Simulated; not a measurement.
# Zn: a closer look at a trial structure, part 3 of 3

The task, for Zn: compute bands, density of states and charges and measure the bulk modulus from energies at several volumes.

DFT PBE, scalar-relativistic, plane waves, PAW.

### Step 12. The cell scaled to 0.91 of its volume

The input, input.yaml:

```yaml
crystal:
  lattice:
    - [-1.6607966489, 1.6607966489, 1.2776608834]
    - [1.6607966489, -1.6607966489, 1.2776608834]
    - [1.6607966489, 1.6607966489, -1.2776608834]
  atoms:
    - { symbol: Zn, position: [0.5, 0.5, 0.0] }
basis:
  ecutwfc: 420
kpoints:
  mp_grid: { grid: [26, 26, 26] }
hamiltonian:
  xc: pbe
scf:
  occupations: { method: gaussian, width: 0.1 }
output:
  forces: true
  stress: true
  eigenvalues: true
relax:
  adjacent_minimum: "off"
  f_tol: 0.01
  max_steps: 30
  cell: { stress_tol: 0.1, fix: [volume] }
```

On the command line:

```bash
> dft run input.yaml --threads 1 --pin off --max-ram 2560MiB --backend cpu --events-out ev --progress --plain --runs-dir out
```

Log, cut to the lines that bear on the results:

```text
[...]
relax step   4: F+E_penalty+E_count = -3318.98158644 eV  Δ(F+E_penalty+E_count) = +4.294e-7 eV  max|allowed force component| = 0.000e0 eV/Å  Δτ_max = 0.0000 Å  P = +7.939 GPa  Ω = 14.096 Å³  fix = [volume]  reactions: volume +7.939 GPa  stress off target by 9.00e-2 GPa on what of the cell [...]
SCF converged after 4 iterations
Free energy (F): -3318.981586 eV
[...]
E sigma→0 (E₀):  -3318.981062 eV
[...]
  F+E_penalty+E_count = -3318.98158644 eV   max|allowed force component| = 0.000e0 eV/Å   (the final SCF, on the basis selected at the relaxed cell)
  cell:  # Å, volume = 14.0964 Å³
    - [-1.6565179582061555, 1.6565179582061555, 1.2842696567137701]
    - [1.6565179582061555, -1.6565179582061555, 1.2842696567137701]
    - [1.6565179582061555, 1.6565179582061555, -1.2842696567137701]
  atoms:
    - { symbol: Zn, position: [0.49999999999999994, 0.49999999999999994, 8.839579771436664e-35] }
```

Wall time 2 min (1 thread of Intel Xeon at 2.50GHz (Skylake/Cascade Lake), shared host); peak memory 0.56 GiB.

### Step 13. Changing settings: xc_grid 3, xc revpbe, scf.algorithm density_mixing, ecutwfc left out

The input, input.yaml:

```yaml
crystal:
  lattice:
    - [-1.6565179582, 1.6565179582, 1.2842696567]
    - [1.6565179582, -1.6565179582, 1.2842696567]
    - [1.6565179582, 1.6565179582, -1.2842696567]
  atoms:
    - { symbol: Zn, position: [0.5, 0.5, 0.0] }
basis:
  xc_grid: 3
kpoints:
  mp_grid: { grid: [26, 26, 26] }
hamiltonian:
  xc: revpbe
scf:
  occupations: { method: gaussian, width: 0.1 }
  algorithm: density_mixing
output:
  forces: true
  eigenvalues: true
  stress: true
```

On the command line:

```bash
> dft run input.yaml --threads 1 --pin off --max-ram 2560MiB --backend cpu --events-out ev --progress --plain --runs-dir out
```

Log, cut to the lines that bear on the results:

```text
Warning: RAYON_NUM_THREADS=1 ignored (pool sized by the plan → 1); use --threads N
[...]
Pseudopotentials: kind: paw
Pseudopotential: Zn, paw, valence charge 12, recommended cutoff 420 eV (normal), Zn.paw
Functional definition: revPBE
[...]
Crystal: 1 atoms, lattice volume = 14.096 Å³
Basis set: ecut = 420 eV, 273 PW (Γ), exchange–correlation on 54×54×54 points (27 copies of the dense FFT grid, shifted against one another)
[...]
Fermi energy:    12.287055 eV
[...]
--- Forces (eV/Å), atoms counted from 1 ---
  atom   1  Zn     0.00000000     0.00000000     0.00000000
[...]
--- Stress (GPa, compression-positive) ---
       10.219471       0.000000       0.000000
        0.000000      10.219471      -0.000000
        0.000000       0.000000      11.143683
  P = ⅓ Tr σ = 10.5275 GPa (105.275 kbar)
--- Band table (eV; the first three rows and the last of 1330) ---
  k-point 0: bands = ["1.3244", "4.0948", "4.4893", "4.7195", "4.7195", "5.1204", "28.1568", "28.1568", "30.9143", "32.6905"]
[...]
```

Wall time 26 s (1 thread of Intel Xeon at 2.50GHz (Skylake/Cascade Lake), shared host); peak memory 0.52 GiB.

| run | ending | energy change | pressure (GPa) | gap (eV) | force (eV/Å) | cycles | time |
| --- | --- | --- | --- | --- | --- | --- | --- |
| step 12 | converged | - | 7.9 | 0.00 | 0.00 | - | 2 min |
| variant | converged | not comparable | 10.5 | 0.00 | 0.00 | 6 | 26 s |

Total energies don't compare across a change of functional; the pressure goes from 7.9 to 10.5 GPa. The numerical grids changed too.

### Step 14. Volume × 1.10

input.yaml: that of step 12 with these lines changed.

```diff
@@ -2,5 +2,5 @@
   lattice:
-    - [-1.6607966489, 1.6607966489, 1.2776608834]
-    - [1.6607966489, -1.6607966489, 1.2776608834]
-    - [1.6607966489, 1.6607966489, -1.2776608834]
+    - [-1.7878382223, 1.7878382223, 1.3327336878]
+    - [1.7878382223, -1.7878382223, 1.3327336878]
+    - [1.7878382223, 1.7878382223, -1.3327336878]
   atoms:
```

On the command line:

```bash
> dft run input.yaml --threads 1 --pin off --max-ram 2560MiB --backend cpu --events-out ev --progress --plain --runs-dir out
```

Log, cut to the lines that bear on the results:

```text
[...]
relax step   4: F+E_penalty+E_count = -3318.98804436 eV  Δ(F+E_penalty+E_count) = +6.405e-7 eV  max|allowed force component| = 0.000e0 eV/Å  Δτ_max = 0.0000 Å  P = -4.593 GPa  Ω = 17.040 Å³  fix = [volume]  reactions: volume -4.593 GPa  stress off target by 2.09e-2 GPa on what of the cell [...]
SCF converged after 4 iterations
Free energy (F): -3318.988044 eV
[...]
E sigma→0 (E₀):  -3318.987237 eV
[...]
--- Relaxed structure (3 steps of the walk, 3 accepted, 1 SCFs on fresh bases) ---
  F+E_penalty+E_count = -3318.98804436 eV   max|allowed force component| = 0.000e0 eV/Å   (the final SCF, on the basis selected at the relaxed cell)
  cell:  # Å, volume = 17.0396 Å³
    - [-1.7974685798715357, 1.7974685798715357, 1.3184910805596293]
    - [1.7974685798715357, -1.7974685798715357, 1.3184910805596293]
    - [1.7974685798715357, 1.7974685798715357, -1.3184910805596293]
  atoms:
    - { symbol: Zn, position: [0.5, 0.5, -1.526049590350362e-34] }
```

Run time: 2.5 min. Hardware: 1 thread of Intel Xeon at 2.50GHz (Skylake/Cascade Lake), shared host; peak memory 0.6 GiB.

### Step 15. Variant: ecutwfc 250 eV

The input, input.yaml:

```yaml
crystal:
  lattice:
    - [-1.7974685799, 1.7974685799, 1.3184910806]
    - [1.7974685799, -1.7974685799, 1.3184910806]
    - [1.7974685799, 1.7974685799, -1.3184910806]
  atoms:
    - { symbol: Zn, position: [0.5, 0.5, 0.0] }
basis:
  ecutwfc: "250 eV"
kpoints:
  mp_grid: { grid: [26, 26, 26] }
hamiltonian:
  xc: pbe
scf:
  occupations: { method: gaussian, width: 0.1 }
output:
  forces: true
  eigenvalues: true
  stress: true
```

On the command line:

```bash
> dft run input.yaml --threads 1 --pin off --max-ram 2560MiB --backend cpu --events-out ev --progress --plain --runs-dir out
```

Log, cut to the lines that bear on the results:

```text
Warning: basis.ecutwfc = 250 eV is below the records' recommended 420 eV, and the density's cutoff is lower with it unless basis.ecutrho_ratio is high enough to keep the records' density cutoff: compare with a run at a higher cutoff
Warning: RAYON_NUM_THREADS=1 ignored (pool sized by the plan → 1); use --threads N
[...]
Pseudopotentials: kind: paw
Pseudopotential: Zn, paw, valence charge 12, recommended cutoff 420 eV (normal), Zn.paw
Functional definition: PBE
[...]
Crystal: 1 atoms, lattice volume = 17.040 Å³
[...]
Free energy (F): -3317.872700 eV
[...]
E sigma→0 (E₀):  -3317.871903 eV
Entropy (-TS):   -0.001593 eV (-1.593 meV/atom)
Fermi energy:    9.261544 eV
[...]
--- Forces (eV/Å), atoms counted from 1 ---
  atom   1  Zn     0.00000000    -0.00000000     0.00000000
[...]
--- Stress (GPa, compression-positive) ---
       -0.161297       0.000000       0.000000
        0.000000      -0.161297      -0.000000
        0.000000       0.000000      -0.570882
  P = ⅓ Tr σ = -0.2978 GPa (-2.978 kbar)
--- Band table (eV; the first three rows and the last of 1330) ---
  k-point 0: bands = ["-0.1453", "0.8739", "1.1377", "1.4793", "1.4793", "1.5847", "22.4981", "22.4981", "25.6320", "27.0823"]
[...]
```

Run time: 21 s. Hardware: 1 thread of Intel Xeon at 2.50GHz (Skylake/Cascade Lake), shared host; peak memory 0.44 GiB.

| run | ending | energy change | pressure (GPa) | gap (eV) | force (eV/Å) | cycles | time |
| --- | --- | --- | --- | --- | --- | --- | --- |
| step 14 | converged | 0 | -4.6 | 0.00 | 0.00 | - | 2.5 min |
| variant | converged | +1.12 eV/atom | -0.3 | 0.00 | 0.00 | 6 | 21 s |

Changing the cutoff moves the energy by +1.12 eV/atom, and the pressure goes from -4.6 to -0.3 GPa. The lower cutoff gives the higher energy: the smaller basis describes the state less well. The log warns that the cutoff is under what these potentials recommend, so the shift is basis error. The variant is not converged in its settings.

### Step 16. Volume × 0.88

input.yaml: that of step 14 with these lines changed.

```diff
@@ -2,5 +2,5 @@
   lattice:
-    - [-1.7878382223, 1.7878382223, 1.3327336878]
-    - [1.7878382223, -1.7878382223, 1.3327336878]
-    - [1.7878382223, 1.7878382223, -1.3327336878]
+    - [-1.6381106795, 1.6381106795, 1.2699988127]
+    - [1.6381106795, -1.6381106795, 1.2699988127]
+    - [1.6381106795, 1.6381106795, -1.2699988127]
   atoms:
```

On the command line:

```bash
> dft run input.yaml --threads 1 --pin off --max-ram 2560MiB --backend cpu --events-out ev --progress --plain --runs-dir out
```

Log:

```text
Warning: RAYON_NUM_THREADS=1 ignored (pool sized by the plan → 1); use --threads N
Engine: dft, x86_64-unknown-linux-gnu
Pseudopotentials: kind: paw
Pseudopotential: Zn, paw, valence charge 12, recommended cutoff 420 eV (normal), Zn.paw
Functional definition: PBE
  parameter kappa = 0.804
  parameter beta = 0.06672455060314922
  exchange = pbe_x(kappa = kappa, mu = beta*pi^2/3)
  correlation = pbe_c(beta = beta)
Crystal: 1 atoms, lattice volume = 13.632 Å³
Basis set: ecut = 420 eV, 265 PW (Γ), exchange–correlation on 36×36×36 points (8 copies of the dense FFT grid, shifted against one another)
Bands: 10, of which v1, the nominal top of the filled ones, is band 6 counted from 1 (5 counted from 0)
Symmetry: 16 space group operations
Space group: I4/mmm (ITA 139), of the structure as read, at distance tolerance 2.4e-5 Å
k-points: 1330 of 17576
Non-local potential: Zn, projectors of the file, l = 0: 2, l = 1: 2, l = 2: 3, l = 3: 1
PAW form: soft (Blöchl's): semilocal exchange-correlation on the pseudo side does not see the compensation charge
PAW one-centre angular grid: Zn, 590 points (default); XC on 64 Gauss nodes
Initial density: superposition of atomic densities (neutral atoms: chi_scale 0, normalization atom), corrected by the library's trained network
Initial wavefunctions: pseudopotential atomic-orbital guess
Functional: x = pbe(κ = 0.804, μ = 0.2195149727645171), c = pbe(β = 0.06672455060314922)
SCF iter   1: F=—  HF=-3318.952908 eV  |F-HF|=—  |Δ(HF+E_count)|=         —  Δρ=2.02e-3  dr2=3.38e-4  ethr=1.77e-3  ⟨swp⟩=5.0  Hψ=86826  notcnv=0
preconditioner: auto → none  [metal: Δε(μ)=0.003 eV  Ē_g=18.285 eV  σ=0.100 eV  W_gap=0.01  n_scr=0 (ndim 8)  ℏωp=34.8 eV  f_vac=0.000  D(μ)=0.21/eV (n_scr^D=0)]
SCF iter   2: F=—  HF=-3318.952984 eV  |F-HF|=—  |Δ(HF+E_count)|=   7.60e-5  Δρ=9.06e-4  dr2=8.14e-5  ethr=2.81e-6  ⟨swp⟩=2.2  Hψ=31728  notcnv=0
SCF iter   3: F=—  HF=-3318.952956 eV  |F-HF|=—  |Δ(HF+E_count)|=   2.76e-5  Δρ=5.46e-4  dr2=2.20e-5  ethr=6.78e-7  ⟨swp⟩=2.0  Hψ=20960  notcnv=0
SCF iter   4: F=—  HF=-3318.952956 eV  |F-HF|=—  |Δ(HF+E_count)|=   3.66e-7  Δρ=2.85e-4  dr2=5.80e-6  ethr=1.83e-7  ⟨swp⟩=1.0  Hψ=13286  notcnv=0
SCF iter   5: F=—  HF=-3318.952955 eV  |F-HF|=—  |Δ(HF+E_count)|=   6.34e-7  Δρ=5.53e-5  dr2=2.19e-7  ethr=4.83e-8  ⟨swp⟩=2.5  Hψ=21609  notcnv=0
SCF iter   6: F=-3318.952955 eV  HF=-3318.952955 eV  |F-HF|=1.63e-10  |Δ(HF+E_count)|=   8.04e-9  Δρ=5.08e-6  dr2=1.98e-9  ethr=8.33e-10  ⟨swp⟩=5.6  Hψ=61905  notcnv=0
SCF 1 converged in 6 iterations: F = -3318.952955 eV  dr2 = 1.98e-9
relax step   1: F+E_penalty+E_count = -3318.95295506 eV  Δ(F+E_penalty+E_count) = +0.000e0 eV  max|allowed force component| = 0.000e0 eV/Å  Δτ_max = 0.0000 Å  P = +11.927 GPa  Ω = 13.632 Å³  fix = [volume]  reactions: volume +11.927 GPa  (6 SCF iters, dr2 threshold 1.00e-7 eV, accepted)
Initial density: handed on by an earlier stage of this run
Initial wavefunctions: those handed on with the density
iter 1 solved again at ethr=1.92e-8 eV; its pass at ethr=3.10e-3 eV (dr2=2.31e-6 eV) is discarded
SCF iter   1: F=—  HF=-3318.953259 eV  |F-HF|=—  |Δ(HF+E_count)|=         —  Δρ=1.83e-4  dr2=2.38e-6  ethr=1.92e-8  ⟨swp⟩=3.2  Hψ=125567  notcnv=0
preconditioner: auto → none  [metal: Δε(μ)=0.015 eV  Ē_g=18.278 eV  σ=0.100 eV  W_gap=0.08  n_scr=0 (ndim 8)  ℏωp=34.8 eV  f_vac=0.000  D(μ)=0.21/eV (n_scr^D=0)]
SCF iter   2: F=—  HF=-3318.953259 eV  |F-HF|=—  |Δ(HF+E_count)|=   4.44e-7  Δρ=6.55e-5  dr2=4.20e-7  ethr=1.92e-8  ⟨swp⟩=2.0  Hψ=20230  notcnv=0
SCF iter   3: F=—  HF=-3318.953259 eV  |F-HF|=—  |Δ(HF+E_count)|=   9.22e-8  Δρ=6.77e-5  dr2=2.94e-7  ethr=8.33e-10  ⟨swp⟩=6.1  Hψ=75829  notcnv=0
SCF iter   4: F=-3318.953259 eV  HF=-3318.953259 eV  |F-HF|=1.09e-11  |Δ(HF+E_count)|=   1.08e-7  Δρ=2.88e-6  dr2=6.01e-10  ethr=8.33e-10  ⟨swp⟩=3.3  Hψ=55068  notcnv=0
SCF 2 converged in 4 iterations: F = -3318.953259 eV  dr2 = 6.01e-10
relax step   2: F+E_penalty+E_count = -3318.95325904 eV  Δ(F+E_penalty+E_count) = -3.040e-4 eV  max|allowed force component| = 0.000e0 eV/Å  Δτ_max = 0.0000 Å  P = +11.808 GPa  Ω = 13.632 Å³  energy of the carried Pulay correction = -2.660e-6 eV  fix = [volume]  reactions: volume +11.808 GPa  (4 SCF iters, dr2 threshold 1.00e-7 eV, accepted)
iter 1 solved again at ethr=1.09e-7 eV; its pass at ethr=3.10e-3 eV (dr2=1.31e-5 eV) is discarded
SCF iter   1: F=—  HF=-3318.953637 eV  |F-HF|=—  |Δ(HF+E_count)|=         —  Δρ=4.35e-4  dr2=1.29e-5  ethr=1.09e-7  ⟨swp⟩=3.1  Hψ=129783  notcnv=0
preconditioner: auto → none  [metal: Δε(μ)=0.016 eV  Ē_g=18.275 eV  σ=0.100 eV  W_gap=0.09  n_scr=0 (ndim 8)  ℏωp=34.8 eV  f_vac=0.000  D(μ)=0.22/eV (n_scr^D=0)]
SCF iter   2: F=—  HF=-3318.953637 eV  |F-HF|=—  |Δ(HF+E_count)|=   3.58e-7  Δρ=1.63e-4  dr2=2.39e-6  ethr=1.08e-7  ⟨swp⟩=2.0  Hψ=20064  notcnv=0
SCF iter   3: F=—  HF=-3318.953637 eV  |F-HF|=—  |Δ(HF+E_count)|=   8.00e-7  Δρ=1.70e-4  dr2=1.87e-6  ethr=1.99e-8  ⟨swp⟩=2.0  Hψ=21165  notcnv=0
SCF iter   4: F=-3318.953637 eV  HF=-3318.953637 eV  |F-HF|=7.37e-11  |Δ(HF+E_count)|=   7.58e-7  Δρ=6.06e-6  dr2=2.75e-9  ethr=8.33e-10  ⟨swp⟩=3.8  Hψ=58563  notcnv=0
SCF 3 converged in 4 iterations: F = -3318.953637 eV  dr2 = 2.75e-9
relax step   3: F+E_penalty+E_count = -3318.95363670 eV  Δ(F+E_penalty+E_count) = -3.777e-4 eV  max|allowed force component| = 0.000e0 eV/Å  Δτ_max = 0.0000 Å  P = +11.532 GPa  Ω = 13.632 Å³  energy of the carried Pulay correction = -9.017e-6 eV  fix = [volume]  reactions: volume +11.532 GPa  (4 SCF iters, dr2 threshold 1.00e-7 eV, accepted)
iter 1 solved again at ethr=1.93e-8 eV; its pass at ethr=3.10e-3 eV (dr2=2.32e-6 eV) is discarded
SCF iter   1: F=—  HF=-3318.953674 eV  |F-HF|=—  |Δ(HF+E_count)|=         —  Δρ=1.82e-4  dr2=2.23e-6  ethr=1.93e-8  ⟨swp⟩=3.1  Hψ=127337  notcnv=0
preconditioner: auto → none  [metal: Δε(μ)=0.024 eV  Ē_g=18.273 eV  σ=0.100 eV  W_gap=0.13  n_scr=0 (ndim 8)  ℏωp=34.8 eV  f_vac=0.000  D(μ)=0.21/eV (n_scr^D=0)]
SCF iter   2: F=—  HF=-3318.953674 eV  |F-HF|=—  |Δ(HF+E_count)|=   3.94e-7  Δρ=6.88e-5  dr2=4.18e-7  ethr=1.86e-8  ⟨swp⟩=2.0  Hψ=20016  notcnv=0
SCF iter   3: F=—  HF=-3318.953674 eV  |F-HF|=—  |Δ(HF+E_count)|=   1.60e-7  Δρ=7.13e-5  dr2=3.32e-7  ethr=8.33e-10  ⟨swp⟩=6.0  Hψ=75913  notcnv=0
SCF iter   4: F=-3318.953674 eV  HF=-3318.953674 eV  |F-HF|=3.14e-11  |Δ(HF+E_count)|=   1.36e-7  Δρ=2.46e-6  dr2=4.51e-10  ethr=8.33e-10  ⟨swp⟩=3.2  Hψ=55058  notcnv=0
SCF 4 converged in 4 iterations: F = -3318.953674 eV  dr2 = 4.51e-10
relax step   4: F+E_penalty+E_count = -3318.95367404 eV  Δ(F+E_penalty+E_count) = -3.733e-5 eV  max|allowed force component| = 0.000e0 eV/Å  Δτ_max = 0.0000 Å  P = +11.419 GPa  Ω = 13.632 Å³  energy of the carried Pulay correction = -1.171e-5 eV  fix = [volume]  reactions: volume +11.419 GPa  (4 SCF iters, dr2 threshold 1.00e-7 eV, accepted)
Initial wavefunctions: pseudopotential atomic-orbital guess (no wavefunctions were taken with the density)
iter 1 solved again at ethr=1.46e-8 eV; its pass at ethr=3.10e-3 eV (dr2=1.75e-6 eV) is discarded
SCF iter   1: F=—  HF=-3318.953684 eV  |F-HF|=—  |Δ(HF+E_count)|=         —  Δρ=2.67e-5  dr2=1.74e-8  ethr=1.46e-8  ⟨swp⟩=3.2  Hψ=129113  notcnv=0
preconditioner: auto → none  [metal: Δε(μ)=0.024 eV  Ē_g=18.273 eV  σ=0.100 eV  W_gap=0.14  n_scr=0 (ndim 8)  ℏωp=34.8 eV  f_vac=0.000  D(μ)=0.21/eV (n_scr^D=0)]
SCF iter   2: F=—  HF=-3318.953683 eV  |F-HF|=—  |Δ(HF+E_count)|=   4.33e-7  Δρ=1.30e-5  dr2=3.67e-9  ethr=1.45e-10  ⟨swp⟩=2.5  Hψ=20786  notcnv=0
SCF iter   3: F=—  HF=-3318.953683 eV  |F-HF|=—  |Δ(HF+E_count)|=   9.15e-9  Δρ=1.42e-6  dr2=1.05e-10  ethr=3.06e-11  ⟨swp⟩=2.3  Hψ=20657  notcnv=0
SCF iter   4: F=—  HF=-3318.953683 eV  |F-HF|=—  |Δ(HF+E_count)|=  5.09e-11  Δρ=9.52e-7  dr2=6.38e-11  ethr=1.00e-12  ⟨swp⟩=5.3  Hψ=53742  notcnv=0
SCF iter   5: F=-3318.953683 eV  HF=-3318.953683 eV  |F-HF|=0.00e0  |Δ(HF+E_count)|=  2.36e-11  Δρ=8.22e-8  dr2=4.02e-13  ethr=1.00e-12  ⟨swp⟩=4.8  Hψ=46555  notcnv=0
SCF 5 converged in 5 iterations: F = -3318.953683 eV  dr2 = 4.02e-13
relax step   5: F+E_penalty+E_count = -3318.95368346 eV  Δ(F+E_penalty+E_count) = -9.420e-6 eV  max|allowed force component| = 0.000e0 eV/Å  Δτ_max = 0.0000 Å  P = +11.416 GPa  Ω = 13.632 Å³  fix = [volume]  reactions: volume +11.416 GPa  stress off target by 1.42e-3 GPa on what of the cell is left free  SCF on the basis re-selected at this cell (its energy is not comparable with the rows above)  (5 SCF iters)
basis re-selected at this cell: Δ(F+E_penalty+E_count) = -9.420e-6 eV, ΔP = -0.003 GPa vs the last step (what re-selecting the basis moved, of the pressure what is left beyond the Pulay correction that the steps carried, after the strain that the cell walked since its last selection, with what the two solves' SCF thresholds leave and, on support functions, any second-order correction that the steps lacked; it is no measure of the basis error at this ecutwfc). This SCF's stress stands 1.42e-3 GPa from its target on what of the cell is left free (relax.cell.stress_tol is 1.00e-1 GPa) and its largest allowed force component is 0.00e0 eV/Å (relax.f_tol is 1.00e-2 eV/Å): within both
SCF converged after 5 iterations
Free energy (F): -3318.953683 eV
Harris-Foulkes:  -3318.953683 eV  (|F-HF|=0.00e0)
Internal energy: -3318.952643 eV  (E = F + TS)
E sigma→0 (E₀):  -3318.953163 eV
Entropy (-TS):   -0.001041 eV (-1.041 meV/atom)
Fermi energy:    12.754799 eV
--- Per-component energies (eV) ---
  E_band       = 66.128831
  E_kinetic    = 132.229059
  E_local      = -1464.154941  (includes V_loc(G=0)·N_el)
  E_nonlocal   = 609.679086
  E_hartree    = 615.986188
  E_xc         = -138.652100
  E_vxc        = -53.871589  (∫ρ·V_xc dr)
  E_paw        = -1823.667342  (= ΣΔE_a)
  E_vpaw       = -389.724808  (= ΣTr[D̂ρ^β])
  E_aug_tail   = -0.000378  (compensation charges beyond the density's cutoff)
  E_ewald      = -1250.372215
  E_smearing   = -0.001041  (= −TS)
  E_closure    = -0.000000  (closes the sum)
  Σ components = -3318.953683   (vs F -3318.953683, Δ=0.00e0)
--- Forces (eV/Å), atoms counted from 1 ---
  atom   1  Zn     0.00000000    -0.00000000     0.00000000
  max |Σ_I F_I| component: 3.04e-29 eV/Å
--- Stress (GPa, compression-positive) ---
       11.416240      -0.000000      -0.000000
       -0.000000      11.416240       0.000000
       -0.000000       0.000000      11.414112
  P = ⅓ Tr σ = 11.4155 GPa (114.155 kbar)
--- Band table (eV; the first three rows and the last of 1330) ---
  k-point 0: bands = ["1.4819", "4.4398", "4.8972", "5.0530", "5.0530", "5.5116", "29.2692", "29.2692", "32.0582", "33.8277"]
  k-point 1: bands = ["1.5250", "4.4443", "4.8933", "5.0505", "5.0625", "5.5077", "28.3465", "29.3210", "32.5260", "34.3370"]
  k-point 2: bands = ["1.6533", "4.4579", "4.8822", "5.0432", "5.0903", "5.4963", "26.6751", "29.4762", "32.8578", "35.8259"]
  k-point 1329: bands = ["3.9327", "4.0111", "5.6728", "5.6728", "5.7553", "14.8875", "14.8875", "18.5212", "20.0100", "23.5139"]
--- Relaxed structure (4 steps of the walk, 4 accepted, 1 SCFs on fresh bases) ---
  F+E_penalty+E_count = -3318.95368346 eV   max|allowed force component| = 0.000e0 eV/Å   (the final SCF, on the basis selected at the relaxed cell)
  cell:  # Å, volume = 13.6317 Å³
    - [-1.6280206827345713, 1.6280206827345713, 1.2857897589003093]
    - [1.6280206827345713, -1.6280206827345713, 1.2857897589003093]
    - [1.6280206827345713, 1.6280206827345713, -1.2857897589003093]
  atoms:
    - { symbol: Zn, position: [0.5, 0.5, 7.665054517662122e-35] }
```

It took 2.7 min on 1 thread of Intel Xeon at 2.50GHz (Skylake/Cascade Lake), shared host; peak memory 0.55 GiB.

Step by step:

```
step  E - E(step 1) (eV/cell)  largest force component (eV/Å)  pressure (GPa)  volume (Å³)
   1                   0.0000                          0.0000           11.93        13.63
   2                  -0.0003                          0.0000           11.81        13.63
   3                  -0.0007                          0.0000           11.53        13.63
   4                  -0.0007                          0.0000           11.42        13.63
   5                  -0.0007                          0.0000           11.42        13.63
```

Step 1 is the start. Step 5 repeats the geometry before it on a plane-wave basis chosen anew for that cell, so its energy need not be comparable with the rows above.

Lengths and angles in the start's conventional setting:

|  | before | after | change |
| --- | --- | --- | --- |
| a (Å) | 3.276 | 3.256 | -0.6 % |
| b (Å) | 3.276 | 3.256 | -0.6 % |
| c (Å) | 2.540 | 2.572 | +1.2 % |
| volume (Å³/atom) | 13.63 | 13.63 | 0.0 % |
| shortest distance (Å) | 2.540 | 2.572 | +1.2 % |
| space group (0.01 Å) | I4/mmm | I4/mmm | same |

The run keeps the 16 symmetry operations of the start, so it could not have lowered the symmetry.

### Step 17. Fit of the equation of state

| volume (Å³/atom) | energy above the lowest point (meV/atom) | pressure (GPa) | gap on the mesh (eV) |
| --- | --- | --- | --- |
| 13.632 | 59.2 | 11.42 | 0.00 |
| 14.096 | 31.3 | 7.94 | 0.00 |
| 14.561 | 12.9 | 4.80 | 0.00 |
| 15.026 | 2.9 | 2.17 | 0.00 |
| 15.491 | 0.0 | 0.01 | 0.00 |
| 15.955 | 2.6 | -1.73 | 0.00 |
| 16.420 | 9.9 | -3.17 | 0.00 |
| 17.040 | 25.1 | -4.59 | 0.00 |

### Step 18. Summary of results

What follows sums up all 3 parts.

```
                     quantity                 value
                          gap          none (metal)
    states at the Fermi level  0.26 per eV per cell
                Bader charges            Zn +0.00 e
equilibrium volume of the fit         15.50 Å³/atom
                 bulk modulus                64 GPa
      its pressure derivative                   5.5
```

What this shows: There is no gap at this level. The fit puts the minimum at 15.50 Å³/atom with B = 64 GPa and B' = 5.5.
